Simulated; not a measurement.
# YS (doublet): from Hartree-Fock to the top rungs, def2-TZVPP, part 2 of 2

Gaussian basis; def2-TZVPP, core rule «outside noble gas», up to 9 orbitals frozen. The steps go on from the part before.

## Step 5: CCSDT(Q) on ROHF

in.yaml

```yaml
crystal:
  periodic: [false, false, false]
  atoms:
    - {symbol: Y, position_ang: [0.000000, 0.000000, 0.000000]}
    - {symbol: S, position_ang: [0.000000, 0.000000, 2.552200]}
basis:
  gaussian: {orbitals: def2-TZVPP}
magnetization: {spin_polarized: false, initial_magnetization: 1}
correlation: {method: ccsdt_q, electrons: outside_noble_gas}
```

On the command line:

```sh
dft run in.yaml --threads 2 --pin off --events-out ev --progress --plain --max-ram 15360MiB --backend cuda --devices 0, --max-vram 18GiB
```

The program printed:

```text
Functional definition: HF
  name "HF"
  cite "Fock, Z. Phys. 61, 126 (1930) doi:10.1007/BF01340294"
  parent pbe
  exchange = exact_x
  correlation = 0
1130 factors; integrals over basis functions are off by at most 1.5e-7 eV
mean field evaluation 1: about -11843.9068 eV, gradient 3.0e1 eV
mean field evaluation 2: about -11843.9538 eV, gradient 3.0e1 eV
mean field evaluation 4: about -11848.3836 eV, gradient 4.3e0 eV
mean field evaluation 8: about -11848.6249 eV, gradient 8.6e-1 eV
mean field evaluation 16: about -11848.6404 eV, gradient 2.5e-6 eV
mean field evaluation 32: about -11848.1152 eV, gradient 2.3e-3 eV
mean field evaluation 64: about -11848.6368 eV, gradient 6.5e-1 eV
mean field evaluation 96: about -11845.1145 eV, gradient 1.2e0 eV
mean field evaluation 128: about -11841.7449 eV, gradient 2.3e1 eV
mean field evaluation 160: about -11847.0865 eV, gradient 4.2e0 eV
mean field evaluation 192: about -11845.1285 eV, gradient 4.9e-2 eV
mean field evaluation 224: about -11847.7334 eV, gradient 2.4e0 eV
mean field evaluation 256: about -11844.4813 eV, gradient 2.0e-2 eV
mean field evaluation 288: about -11841.9641 eV, gradient 1.2e-1 eV
mean field evaluation 320: about -11841.8103 eV, gradient 2.8e-1 eV
mean field evaluation 352: about -11844.2830 eV, gradient 1.5e0 eV
mean field evaluation 384: about -11845.5418 eV, gradient 1.6e1 eV
mean field evaluation 416: about -11848.1152 eV, gradient 1.4e-2 eV
mean field evaluation 448: about -11846.7366 eV, gradient 2.7e0 eV
mean field evaluation 480: about -11845.1222 eV, gradient 6.3e-1 eV
mean field evaluation 512: about -11845.1156 eV, gradient 1.3e-3 eV
mean field evaluation 544: about -11847.4599 eV, gradient 8.6e-3 eV
mean field evaluation 576: about -11844.4813 eV, gradient 5.8e-2 eV
mean field evaluation 608: about -11844.1510 eV, gradient 1.2e1 eV
mean field evaluation 640: about -11847.2018 eV, gradient 5.3e-4 eV
mean field evaluation 672: about -11844.2825 eV, gradient 1.0e-2 eV
mean field evaluation 704: about -11838.9879 eV, gradient 1.8e1 eV
mean field evaluation 736: about -11844.6096 eV, gradient 5.6e-1 eV
mean field evaluation 768: about -11842.1851 eV, gradient 3.0e-4 eV
mean field -11848.64039950 eV, -435.4295033846 hartree, gradient 2.5e-6 eV, S^2 0.750000; 13 other end points of the search recorded, 0 dependent functions left out
mean field evaluation 800: about -11848.6454 eV, gradient 3.0e-1 eV
mean field evaluation 832: about -11847.9005 eV, gradient 4.1e0 eV
mean field evaluation 864: about -11848.2881 eV, gradient 1.1e0 eV
mean field evaluation 896: about -11848.0706 eV, gradient 1.5e0 eV
mean field evaluation 928: about -11848.2789 eV, gradient 3.5e-1 eV
mean field evaluation 960: about -11846.5507 eV, gradient 1.0e1 eV
mean field evaluation 992: about -11847.6092 eV, gradient 1.9e0 eV
mean field evaluation 1024: about -11848.3004 eV, gradient 2.1e-1 eV
determinant -11848.64039950 eV, -435.4295033846 hartree, with singles and doubles -11854.99150356 eV, -435.6629021539 hartree
determinant -11848.11523960 eV, -435.4102041144 hartree, with singles and doubles -11854.16710020 eV, -435.6326058893 hartree
determinant -11847.45991229 eV, -435.3861212798 hartree, with singles and doubles -11853.74732373 eV, -435.6171793885 hartree
determinant -11847.20175256 eV, -435.3766340849 hartree, with singles and doubles -11853.52071087 eV, -435.6088515196 hartree
9 core orbitals not correlated: weight in the atoms' cores, before any rotation towards them, 0.997 or more for the frozen orbitals, at most 0.002 for the correlated occupied ones
reference -11848.64039950 eV, -435.4295033846 hartree; 5, 4 occupied and 84, 85 virtual orbitals, 1130 factors
second order -6.04859297 eV of doubles, -0.00369344 eV of singles
cycle   1  -6.00133413 eV  change    5.1e-2 eV  update   1.6e-1
cycle   2  -6.41733071 eV  change   -4.2e-1 eV  update   1.5e-1
cycle   3  -6.81101727 eV  change   -3.9e-1 eV  update   4.8e-2
cycle   4  -6.91813997 eV  change   -1.1e-1 eV  update   2.9e-2
cycle   5  -6.85318975 eV  change    6.5e-2 eV  update   2.0e-2
cycle   6  -6.83516823 eV  change    1.8e-2 eV  update   1.2e-2
cycle   7  -6.84944878 eV  change   -1.4e-2 eV  update   6.2e-3
cycle   8  -6.85902729 eV  change   -9.6e-3 eV  update   4.3e-3
cycle   9  -6.85549936 eV  change    3.5e-3 eV  update   1.9e-3
cycle  10  -6.85679816 eV  change   -1.3e-3 eV  update   1.2e-3
cycle  11  -6.85498194 eV  change    1.8e-3 eV  update   9.3e-4
cycle  12  -6.85505697 eV  change   -7.5e-5 eV  update   5.2e-4
cycle  13  -6.85485429 eV  change    2.0e-4 eV  update   3.3e-4
cycle  14  -6.85470261 eV  change    1.5e-4 eV  update   1.8e-4
cycle  15  -6.85478846 eV  change   -8.6e-5 eV  update   1.4e-4
cycle  16  -6.85474448 eV  change    4.4e-5 eV  update   7.9e-5
cycle  17  -6.85472795 eV  change    1.7e-5 eV  update   4.6e-5
cycle  18  -6.85471602 eV  change    1.2e-5 eV  update   2.9e-5
cycle  19  -6.85473942 eV  change   -2.3e-5 eV  update   1.6e-5
cycle  20  -6.85474172 eV  change   -2.3e-6 eV  update   1.0e-5
cycle  21  -6.85474041 eV  change    1.3e-6 eV  update   7.3e-6
cycle  22  -6.85473750 eV  change    2.9e-6 eV  update   3.7e-6
cycle  23  -6.85473609 eV  change    1.4e-6 eV  update   1.8e-6
cycle  24  -6.85473460 eV  change    1.5e-6 eV  update   1.2e-6
cycle  25  -6.85473372 eV  change    8.7e-7 eV  update   6.3e-7
perturbative correction -0.02936448 eV, -0.0010791247 hartree
Total energy: -11855.52449770 eV, -435.6824893274 hartree
```

Run time: 24 s. Hardware: 1 × H100 (card shared with other runs) with 2 threads of AMD EPYC 7R13, shared host; peak host memory 1 GiB.

From the report: correlation -6.8841 eV; T1 0.051; largest double amplitude 0.07.

## Step 6: CCSDT(Q) on UHF

in.yaml: that of step 5 with these lines changed.

```diff
@@ -7,3 +7,3 @@
   gaussian: {orbitals: def2-TZVPP}
-magnetization: {spin_polarized: false, initial_magnetization: 1}
+magnetization: {spin_polarized: true, initial_magnetization: 1}
 correlation: {method: ccsdt_q, electrons: outside_noble_gas}
```

Launched as before.

The program printed:

```text
Functional definition: HF
  name "HF"
  cite "Fock, Z. Phys. 61, 126 (1930) doi:10.1007/BF01340294"
  parent pbe
  exchange = exact_x
  correlation = 0
1130 factors; integrals over basis functions are off by at most 1.5e-7 eV
mean field evaluation 1: about -11843.9660 eV, gradient 2.2e1 eV
mean field evaluation 2: about -11844.0148 eV, gradient 2.2e1 eV
mean field evaluation 4: about -11848.4757 eV, gradient 2.0e0 eV
mean field evaluation 8: about -11848.6355 eV, gradient 4.3e-1 eV
mean field evaluation 16: about -11848.6552 eV, gradient 5.7e-4 eV
mean field evaluation 32: about -11848.0847 eV, gradient 3.8e-1 eV
mean field evaluation 64: about -11848.6421 eV, gradient 3.4e-1 eV
mean field evaluation 96: about -11844.6541 eV, gradient 1.7e1 eV
mean field evaluation 128: about -11848.3366 eV, gradient 1.8e-1 eV
mean field evaluation 160: about -11848.2458 eV, gradient 1.5e0 eV
mean field evaluation 192: about -11844.3101 eV, gradient 1.6e1 eV
mean field evaluation 224: about -11847.4329 eV, gradient 3.4e0 eV
mean field evaluation 256: about -11848.0880 eV, gradient 1.3e-3 eV
mean field evaluation 288: about -11846.1413 eV, gradient 1.0e1 eV
mean field evaluation 320: about -11847.5849 eV, gradient 2.3e0 eV
mean field evaluation 352: about -11848.3664 eV, gradient 1.3e0 eV
mean field evaluation 384: about -11843.5331 eV, gradient 1.4e1 eV
mean field evaluation 416: about -11847.7342 eV, gradient 8.2e0 eV
mean field evaluation 448: about -11847.6919 eV, gradient 4.7e-1 eV
mean field evaluation 480: about -11847.7032 eV, gradient 5.2e-1 eV
mean field evaluation 512: about -11847.7350 eV, gradient 8.9e-1 eV
mean field evaluation 544: about -11847.8127 eV, gradient 1.5e-1 eV
mean field evaluation 576: about -11847.6639 eV, gradient 7.2e-2 eV
mean field evaluation 608: about -11846.5971 eV, gradient 8.9e0 eV
mean field evaluation 640: about -11847.3372 eV, gradient 2.1e0 eV
mean field evaluation 672: about -11846.4759 eV, gradient 9.2e0 eV
mean field evaluation 704: about -11847.9673 eV, gradient 1.5e0 eV
mean field evaluation 736: about -11847.6215 eV, gradient 2.1e0 eV
mean field evaluation 768: about -11847.3269 eV, gradient 2.7e-3 eV
mean field evaluation 800: about -11847.2307 eV, gradient 6.8e-1 eV
mean field evaluation 832: about -11847.5209 eV, gradient 2.3e-2 eV
mean field evaluation 864: about -11847.2819 eV, gradient 4.4e-2 eV
mean field evaluation 896: about -11847.2830 eV, gradient 2.0e-2 eV
mean field evaluation 928: about -11847.2876 eV, gradient 1.7e-1 eV
mean field evaluation 960: about -11845.8604 eV, gradient 7.6e0 eV
mean field evaluation 992: about -11846.1416 eV, gradient 1.0e1 eV
mean field evaluation 1024: about -11848.2515 eV, gradient 1.4e-2 eV
mean field evaluation 1056: about -11848.2514 eV, gradient 8.9e-3 eV
mean field evaluation 1088: about -11848.0878 eV, gradient 1.1e-3 eV
mean field evaluation 1120: about -11848.0845 eV, gradient 2.8e-1 eV
mean field evaluation 1152: about -11847.6561 eV, gradient 7.5e-1 eV
mean field evaluation 1184: about -11847.7061 eV, gradient 1.4e-1 eV
mean field evaluation 1216: about -11847.6893 eV, gradient 4.2e-1 eV
mean field evaluation 1248: about -11847.7012 eV, gradient 1.5e-3 eV
mean field evaluation 1280: about -11847.7008 eV, gradient 1.2e-1 eV
mean field evaluation 1312: about -11847.4863 eV, gradient 2.1e0 eV
mean field evaluation 1344: about -11847.6640 eV, gradient 7.4e-2 eV
mean field evaluation 1376: about -11848.4067 eV, gradient 5.9e-1 eV
mean field evaluation 1408: about -11847.9474 eV, gradient 9.9e-1 eV
mean field evaluation 1440: about -11848.3901 eV, gradient 7.1e-1 eV
mean field evaluation 1472: about -11847.8512 eV, gradient 8.3e-1 eV
mean field evaluation 1504: about -11848.0002 eV, gradient 8.0e-1 eV
mean field evaluation 1536: about -11847.9204 eV, gradient 1.7e0 eV
mean field evaluation 1568: about -11847.8193 eV, gradient 9.8e-3 eV
mean field evaluation 1600: about -11847.0268 eV, gradient 4.5e-1 eV
mean field evaluation 1632: about -11847.0593 eV, gradient 1.8e-3 eV
mean field evaluation 1664: about -11848.0880 eV, gradient 2.2e-4 eV
mean field evaluation 1696: about -11848.6062 eV, gradient 1.6e0 eV
mean field evaluation 1728: about -11844.7371 eV, gradient 6.5e0 eV
mean field evaluation 1760: about -11844.6159 eV, gradient 5.0e0 eV
mean field evaluation 1792: about -11844.5409 eV, gradient 5.4e0 eV
mean field evaluation 1824: about -11844.5652 eV, gradient 5.0e0 eV
mean field evaluation 1856: about -11847.7043 eV, gradient 6.3e-4 eV
mean field -11848.65521575 eV, -435.4300478719 hartree, gradient 6.8e-6 eV, S^2 0.755390; 39 other end points of the search recorded, 0 dependent functions left out
determinant -11848.65521575 eV, -435.4300478719 hartree, with singles and doubles -11855.00414814 eV, -435.6633668339 hartree
determinant -11848.35600978 eV, -435.4190522553 hartree, with singles and doubles -11854.12660087 eV, -435.6311175665 hartree
determinant -11848.30351334 eV, -435.4171230467 hartree, with singles and doubles -11854.12314357 eV, -435.6309905129 hartree
determinant -11848.29849725 eV, -435.4169387086 hartree, with singles and doubles -11854.63644371 eV, -435.6498539450 hartree
determinant -11848.25140719 eV, -435.4152081811 hartree, with singles and doubles -11854.18341021 eV, -435.6332052710 hartree
determinant -11848.08803694 eV, -435.4092044349 hartree, with singles and doubles -11853.25402323 eV, -435.5990509295 hartree
determinant -11848.08779051 eV, -435.4091953787 hartree, with singles and doubles -11853.25431801 eV, -435.5990617624 hartree
determinant -11848.08777681 eV, -435.4091948756 hartree, with singles and doubles -11853.25439133 eV, -435.5990644570 hartree
determinant -11847.81932826 eV, -435.3993295731 hartree, with singles and doubles -11852.97700497 eV, -435.5888706962 hartree
determinant -11847.70736461 eV, -435.3952149849 hartree, with singles and doubles -11853.07886188 eV, -435.5926138687 hartree
determinant -11847.70426551 eV, -435.3951010951 hartree, with singles and doubles -11853.07545928 eV, -435.5924888253 hartree
determinant -11847.70254590 eV, -435.3950379004 hartree, with singles and doubles -11853.08355975 eV, -435.5927865122 hartree
determinant -11847.70123850 eV, -435.3949898547 hartree, with singles and doubles -11853.08034209 eV, -435.5926682653 hartree
determinant -11847.66550248 eV, -435.3936765802 hartree, with singles and doubles -11853.56404761 eV, -435.6104441156 hartree
determinant -11847.66127573 eV, -435.3935212500 hartree, with singles and doubles -11852.85727040 eV, -435.5844705319 hartree
determinant -11847.52106402 eV, -435.3883685645 hartree, with singles and doubles -11853.79212682 eV, -435.6188258718 hartree
determinant -11847.42657176 eV, -435.3848960380 hartree, with singles and doubles -11853.32894448 eV, -435.6018042348 hartree
determinant -11847.36211914 eV, -435.3825274479 hartree, with singles and doubles -11853.17938015 eV, -435.5963078471 hartree
determinant -11847.32691900 eV, -435.3812338665 hartree, with singles and doubles -11852.83766726 eV, -435.5837501298 hartree
determinant -11847.22560426 eV, -435.3775106186 hartree, with singles and doubles -11852.75840300 eV, -435.5808372219 hartree
determinant -11847.13255847 eV, -435.3740912490 hartree, with singles and doubles -11853.42991479 eV, -435.6055148252 hartree
determinant -11847.05933486 eV, -435.3714003307 hartree, with singles and doubles -11852.48034316 eV, -435.5706187114 hartree
determinant -11847.01222466 eV, -435.3696690629 hartree, with singles and doubles -11852.56514899 eV, -435.5737352681 hartree
determinant -11848.65521575 eV, -435.4300478719 hartree, with singles and doubles -11854.97072755 eV, -435.6621386495 hartree
determinant -11848.29849725 eV, -435.4169387086 hartree, with singles and doubles -11854.91160136 eV, -435.6599658024 hartree
9 core orbitals not correlated: weight in the atoms' cores, before any rotation towards them, 0.997 or more for the frozen orbitals, at most 0.002 for the correlated occupied ones
reference -11848.65521575 eV, -435.4300478719 hartree; 5, 4 occupied and 84, 85 virtual orbitals, 1130 factors
second order -6.04569529 eV of doubles, -0.00000000 eV of singles
cycle   1  -5.99503281 eV  change    5.1e-2 eV  update   1.6e-1
cycle   2  -6.40973534 eV  change   -4.1e-1 eV  update   1.5e-1
cycle   3  -6.80248895 eV  change   -3.9e-1 eV  update   4.8e-2
cycle   4  -6.90906560 eV  change   -1.1e-1 eV  update   2.8e-2
cycle   5  -6.84534746 eV  change    6.4e-2 eV  update   1.9e-2
cycle   6  -6.82738244 eV  change    1.8e-2 eV  update   1.2e-2
cycle   7  -6.84135080 eV  change   -1.4e-2 eV  update   5.9e-3
cycle   8  -6.85059488 eV  change   -9.2e-3 eV  update   4.1e-3
cycle   9  -6.84695292 eV  change    3.6e-3 eV  update   1.8e-3
cycle  10  -6.84837172 eV  change   -1.4e-3 eV  update   1.2e-3
cycle  11  -6.84657717 eV  change    1.8e-3 eV  update   8.9e-4
cycle  12  -6.84668316 eV  change   -1.1e-4 eV  update   5.1e-4
cycle  13  -6.84650152 eV  change    1.8e-4 eV  update   3.2e-4
cycle  14  -6.84635930 eV  change    1.4e-4 eV  update   1.7e-4
cycle  15  -6.84643802 eV  change   -7.9e-5 eV  update   1.3e-4
cycle  16  -6.84639131 eV  change    4.7e-5 eV  update   7.6e-5
cycle  17  -6.84637339 eV  change    1.8e-5 eV  update   4.5e-5
cycle  18  -6.84636098 eV  change    1.2e-5 eV  update   2.8e-5
cycle  19  -6.84638333 eV  change   -2.2e-5 eV  update   1.6e-5
cycle  20  -6.84638553 eV  change   -2.2e-6 eV  update   9.6e-6
cycle  21  -6.84638490 eV  change    6.2e-7 eV  update   7.2e-6
cycle  22  -6.84638210 eV  change    2.8e-6 eV  update   3.5e-6
cycle  23  -6.84638088 eV  change    1.2e-6 eV  update   1.8e-6
cycle  24  -6.84637941 eV  change    1.5e-6 eV  update   1.2e-6
cycle  25  -6.84637841 eV  change    9.9e-7 eV  update   5.8e-7
perturbative correction -0.06816547 eV, -0.0025050348 hartree
Total energy: -11855.56975963 eV, -435.6841526727 hartree
```

Run time: 37 s. Hardware: 1 × H100 (card shared with other runs) with 2 threads of AMD EPYC 7R13, shared host; peak host memory 0.96 GiB.

From the report: ⟨S²⟩ of the determinant 0.755 (pure doublet: 0.75); correlation -6.9145 eV; T1 0.050; largest double amplitude 0.07.

## Step 7: The ladder

No level here is safe as a reference; RCCSDT(Q) serves as a yardstick only. Rows without a time come out of other runs: HF, MP2 and CCSD of CCSD(T), CCSDT of CCSDT(Q). The times of RCCSD(T), UCCSD(T) include forces.

```csv
method,energy from the lowest RHF (kcal/mol),from RCCSDT(Q) (kcal/mol),time
RHF,0.00,+158.75,
UHF,-0.34,+158.41,
RMP2,-139.57,+19.18,
UMP2,-139.76,+18.99,
RCCSD,-145.84,+12.91,
UCCSD,-145.98,+12.77,
RCCSD(T),-157.88,+0.87,11 s
UCCSD(T),-158.02,+0.73,15 s
RCCSDT,-158.07,+0.68,
UCCSDT,-158.22,+0.53,
RCCSDT(Q),-158.75,0,24 s
UCCSDT(Q),-159.79,-1.04,37 s
```

## Step 8: Summary of results

The summary covers parts 1 to 2.

```
                      quantity            value
RCCSDT(Q) below the RHF energy       -6.8841 eV
           RMP2 from RCCSDT(Q)  +19.18 kcal/mol
           UMP2 from RCCSDT(Q)  +18.99 kcal/mol
          RCCSD from RCCSDT(Q)  +12.91 kcal/mol
       RCCSD(T) from RCCSDT(Q)   +0.87 kcal/mol
       UCCSD(T) from RCCSDT(Q)   +0.73 kcal/mol
      UCCSDT(Q) from RCCSDT(Q)   -1.04 kcal/mol
                 T1 diagnostic            0.043
```

RCCSD(T) lands +0.87 kcal/mol from the yardstick (0.5 % of the correlation energy).
